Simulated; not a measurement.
# TaC: stress in a strained cell, part 2 of 2

Aim: deform TaC (zz strain of +2 %) and compute stress, forces and field gradients with LAPW, PAW and all-electron datasets made for the crystal.

DFT PBEsol; a database cell (COD). «Crystal datasets» are all-electron PAW datasets made for this crystal.

## (5) All-electron PAW on datasets made for the crystal

The input, input.yaml:

```yaml
crystal:
  lattice:
    - [0.0, 2.227, 2.27154]
    - [2.227, 0.0, 2.27154]
    - [2.227, 2.227, 0.0]
  atoms:
    - { symbol: Ta, position: [0.0, 0.0, 0.0] }
    - { symbol: C, position: [0.5, 0.5, 0.5] }
kpoints:
  mp_grid: { grid: [13, 13, 13] }
scf:
  occupations: { method: fermi_dirac, width: 0.08 }
hamiltonian:
  xc: pbesol
  pseudopotentials: { kind: all_electron, datasets: crystal }
output:
  forces: true
  stress: true
  eigenvalues: true
  efg: { contact_densities: true }
```

Started as:

```console
> dft run input.yaml --threads 1 --pin off --max-ram 3072MiB --backend cpu --events-out ev --progress --plain --runs-dir out
```

What it wrote:

```text
hamiltonian.pseudopotentials.datasets: crystal makes datasets for this crystal and solves the spheres of its atoms anew in each pass: cutoff 460.0 eV, the density's 1840.0 eV; for an error of 0.50 meV an atom under PBE, 1.0 meV for the cell; an energy difference from a run of another recipe may be off by several times the error for the cell, under r2SCAN by more, where some 0.1 meV an atom stays at smaller errors; C in spheres of 0.873 Å, 4 of its electrons in bands; Ta in spheres of 1.344 Å, 27 of its electrons in bands
band count auto-derived: 22 (N_el = 31.0; filled up to band 16; 20 by the electrons, moments and atoms)
Ta: output.efg is read without spin–orbit coupling, which moves field gradients at and beside such atoms by some per cent and up to a factor of two; PAW files take it under magnetization.noncollinear and magnetization.spin_orbit
Engine: dft
Pseudopotentials: kind: all_electron
Pseudopotential: Ta, paw, valence charge 27, recommended cutoff 460 eV (normal), Koelling and Harmon's equation, gaussian nucleus
Pseudopotential: C, paw, valence charge 4, recommended cutoff 460 eV (normal), Koelling and Harmon's equation, gaussian nucleus
Functional definition: PBEsol
  exchange = pbesol_x
  correlation = pbesol_c
Crystal: 2 atoms, lattice volume = 22.532 Å³
Basis set: ecut = 460 eV, 531 PW (Γ), exchange–correlation on 48×48×48 points (8 copies of the dense FFT grid, shifted against one another)
Bands: 22, of which v1, the nominal top of the filled ones, is band 16 counted from 1 (15 counted from 0)
Symmetry: 16 space group operations
Space group: I4/mmm (ITA 139), of the structure as read, at distance tolerance 2.8e-5 Å
k-points: 196 of 2197
Non-local potential: Ta, projectors of the file, l = 0: 2, l = 1: 2, l = 2: 1, l = 3: 2
Non-local potential: C, projectors of the file, l = 0: 1, l = 1: 1
PAW form: soft (Blöchl's): semilocal exchange-correlation on the pseudo side does not see the compensation charge
PAW one-centre angular grid: Ta, 590 points (default); XC on its mesh's 1815 points in the sphere
PAW one-centre angular grid: C, 110 points (default); XC on its mesh's 1925 points in the sphere
Initial density: superposition of atomic densities (neutral atoms: chi_scale 0, normalization atom)
Initial wavefunctions: pseudopotential atomic-orbital guess
Functional: x = pbesol(κ = 0.804, μ = 0.12345679012345678), c = pbesol(β = 0.046)
iter 1 solved again at ethr=4.02e-2 eV; its pass at ethr=1.00e-1 eV (dr2=1.25e1 eV) is discarded
SCF iter   1: F=—  HF=-425480.476465 eV  |F-HF|=—  |Δ(HF+E_count)|=         —  Δρ=1.92e-1  dr2=1.20e1  ethr=4.02e-2  ⟨swp⟩=2.0  Hψ=22113  notcnv=0
preconditioner: auto → Kerker (q_TF=auto, 2.877 Å⁻¹)  [metal: Δε(μ)=0.026 eV  Ē_g=24.167 eV  σ=0.080 eV  W_gap=0.08  n_scr=14 (ndim 8)  ℏωp=42.1 eV  f_vac=0.000  D(μ)=0.63/eV (n_scr^D=0)]
SCF iter   2: F=—  HF=-425477.947551 eV  |F-HF|=—  |Δ(HF+E_count)|=    2.53e0  Δρ=8.00e-2  dr2=2.13e0  ethr=3.86e-2  ⟨swp⟩=2.5  Hψ=8792  notcnv=0
iter 3 solved again at ethr=3.61e-4 eV; its pass at ethr=6.86e-3 eV (dr2=1.12e-1 eV) is discarded
SCF iter   3: F=—  HF=-425477.291202 eV  |F-HF|=—  |Δ(HF+E_count)|=   6.56e-1  Δρ=2.71e-2  dr2=1.12e-1  ethr=3.61e-4  ⟨swp⟩=2.0  Hψ=17197  notcnv=0  defer=4
SCF iter   4: F=—  HF=-425477.305647 eV  |F-HF|=—  |Δ(HF+E_count)|=   1.44e-2  Δρ=1.56e-2  dr2=2.94e-2  ethr=3.61e-4  ⟨swp⟩=3.1  Hψ=9148  notcnv=0  defer=3
SCF iter   5: F=—  HF=-425477.324552 eV  |F-HF|=—  |Δ(HF+E_count)|=   1.89e-2  Δρ=3.54e-3  dr2=1.36e-3  ethr=9.48e-5  ⟨swp⟩=3.0  Hψ=12166  notcnv=0  defer=1
SCF iter   6: F=—  HF=-425477.323031 eV  |F-HF|=—  |Δ(HF+E_count)|=   1.52e-3  Δρ=1.01e-3  dr2=1.66e-4  ethr=4.38e-6  ⟨swp⟩=3.0  Hψ=10158  notcnv=0
SCF iter   7: F=—  HF=-425477.324037 eV  |F-HF|=—  |Δ(HF+E_count)|=   1.01e-3  Δρ=2.98e-4  dr2=1.46e-5  ethr=5.35e-7  ⟨swp⟩=3.0  Hψ=12545  notcnv=0
SCF iter   8: F=—  HF=-425477.323990 eV  |F-HF|=—  |Δ(HF+E_count)|=   4.77e-5  Δρ=7.98e-5  dr2=1.55e-6  ethr=4.69e-8  ⟨swp⟩=2.4  Hψ=7523  notcnv=0
SCF iter   9: F=—  HF=-425477.323990 eV  |F-HF|=—  |Δ(HF+E_count)|=   2.33e-7  Δρ=7.38e-6  dr2=1.03e-8  ethr=5.00e-9  ⟨swp⟩=3.0  Hψ=7987  notcnv=0
SCF iter  10: F=-425477.323990 eV  HF=-425477.323990 eV  |F-HF|=2.21e-9  |Δ(HF+E_count)|=   1.50e-8  Δρ=2.04e-6  dr2=1.23e-9  ethr=3.33e-11  ⟨swp⟩=3.0  Hψ=9368  notcnv=0
SCF 1 converged in 10 iterations: F = -425477.323990 eV  dr2 = 1.23e-9
  Residual-converged pass: ⟨swp⟩=2.0  Hψ=5462  notcnv=0  max |occ|·‖R‖ = 5.3e-6 eV (tolerance 5.3e-6 eV)  dr2=1.22e-9  dr2_onsite=4.40e-9  max |Δocc| = 1.4e-10
SCF converged after 10 iterations
Free energy (F): -425477.323990 eV
Harris-Foulkes:  -425477.323990 eV  (|F-HF|=2.21e-9)
Internal energy: -425477.312670 eV  (E = F + TS)
E sigma→0 (E₀):  -425477.318330 eV
Entropy (-TS):   -0.011320 eV (-5.660 meV/atom)
Past the cutoff: the bands carry plane waves up to 1.75 times it, of which those up to 1.5 times it add -0.000276 eV an atom, each by itself; the spheres take 0.000206 eV an atom off the energy for waves past 1.75 times it
By the cutoff:   a pressure is off by up to 0.008 GPa (1.2 times the spheres' own share and the shells' term, over an atom's volume, and 0.004 GPa: a bound that held against runs at twice the plane waves)
Past the cutoffs: a stress includes 0.0034 GPa for waves and charges beyond them, in addition to the slope of what the spheres take
In the spheres:  the bands' charges fall short by 5.6e-7 e at most (sound up to 1e-3)
Fermi energy:    24.481166 eV
--- Per-component energies (eV) ---
  The terms above E_closure are by the made datasets' own strengths, without shells solved beside the bands.
--- Forces (eV/Å), atoms counted from 1 ---
  atom   1  Ta     0.00000000     0.00000000    -0.00000000
  atom   2  C     -0.00000000    -0.00000000     0.00000000
  max |Σ_I F_I| component: 3.16e-30 eV/Å
--- Stress (GPa, compression-positive) ---
       -5.364980       0.000000      -0.000000
        0.000000      -5.364980      -0.000000
       -0.000000      -0.000000     -17.236011
  P = ⅓ Tr σ = -9.3220 GPa (-93.220 kbar)
--- PAW observables at the nuclei: V_zz in 10²¹ V/m², potentials from the cell's mean, atoms counted from 1 ---
  atom   1  Ta V_zz =    +9.051828   η = 0.0000   by run symmetry: allowed
            electrostatic potential = -14496.945356 V   contact ρ = 8140155.775184 e/Å³
  atom   2  C  V_zz =    +0.352750   η = 0.0000   by run symmetry: allowed
            electrostatic potential = -429.136138 V   contact ρ = 861.465287 e/Å³
--- Band table (eV; the first three rows and the last of 196) ---
  k-point 0: bands = ["-44.2685", "-10.5592", "-10.5405", "-10.5405", "3.9224", "3.9268", "3.9312", "3.9312", "3.9722", "3.9736", "3.9736", "9.8334", "22.9976", "23.2261", "23.2261", "23.9669", "24.0673", "24.0673", "24.9392", "25.2183", "30.8457"]
  k-point 1: bands = ["-44.2661", "-10.5894", "-10.5558", "-10.5440", "3.9231", "3.9281", "3.9314", "3.9327", "3.9707", "3.9716", "3.9735", "9.9966", "22.3460", "22.6673", "22.8177", "23.6034", "23.6772", "24.4783", "26.0745", "26.3380", "31.1721"]
  k-point 2: bands = ["-44.2593", "-10.6991", "-10.5707", "-10.5538", "3.9233", "3.9318", "3.9340", "3.9368", "3.9662", "3.9663", "3.9737", "10.4675", "21.0456", "21.5957", "21.7080", "23.9574", "24.0251", "24.9271", "27.7375", "28.0388", "31.9622"]
  k-point 195: bands = ["-44.2143", "-11.1407", "-10.7812", "-10.7560", "3.9400", "3.9459", "3.9472", "3.9475", "3.9533", "3.9553", "3.9574", "12.0008", "19.6947", "19.9181", "22.4517", "22.8489", "27.5309", "28.3595", "28.4587", "30.9250", "32.6853"]
```

Wall time 23 s (1 thread of Intel Xeon Platinum 8488C (Sapphire Rapids), shared host); peak memory 0.81 GiB.

Result: pressure -9.32 GPa; no gap; Vzz Ta1 9.05 (η = 0.00), C2 0.35 (η = 0.00) (10²¹ V/m²).

## (6) Stress and forces compared

Stress (GPa, compression positive):

```
          method     xx     yy      zz    yz    xz    xy
            LAPW  -5.36  -5.36  -17.24  0.00  0.00  0.00
             PAW  -5.26  -5.26  -17.22  0.00  0.00  0.00
crystal datasets  -5.36  -5.36  -17.24  0.00  0.00  0.00
```

```
          method  pressure (GPa)  Vzz Ta1 (10²¹ V/m²)  Vzz C2 (10²¹ V/m²)  SCF cycles, all passes
            LAPW           -9.32                    –                   –                      10
             PAW           -9.24                 9.52                0.35                       6
crystal datasets           -9.32                 9.05                0.35                      10
```

## (7) Summary of results

The summary covers parts 1 to 2.

| quantity | value |
| --- | --- |
| pressure | LAPW -9.32, PAW -9.24, crystal datasets -9.32 GPa |
| largest shear or deviatoric stress (LAPW) | 7.91 GPa |

**Reading.** The largest part of the stress beyond the pressure is 7.91 GPa in size, in the zz component; the atoms are carried along and not relaxed. No run of the undeformed cell stands beside it, so the pressure holds what the given cell had before the change. PAW: stress within 0.11 GPa of LAPW. Crystal datasets: stress within 0.01 GPa of LAPW. Spin-orbit coupling is left out, though the cell holds Ta; in elements this heavy it can shift bands and gaps by tenths of an eV.
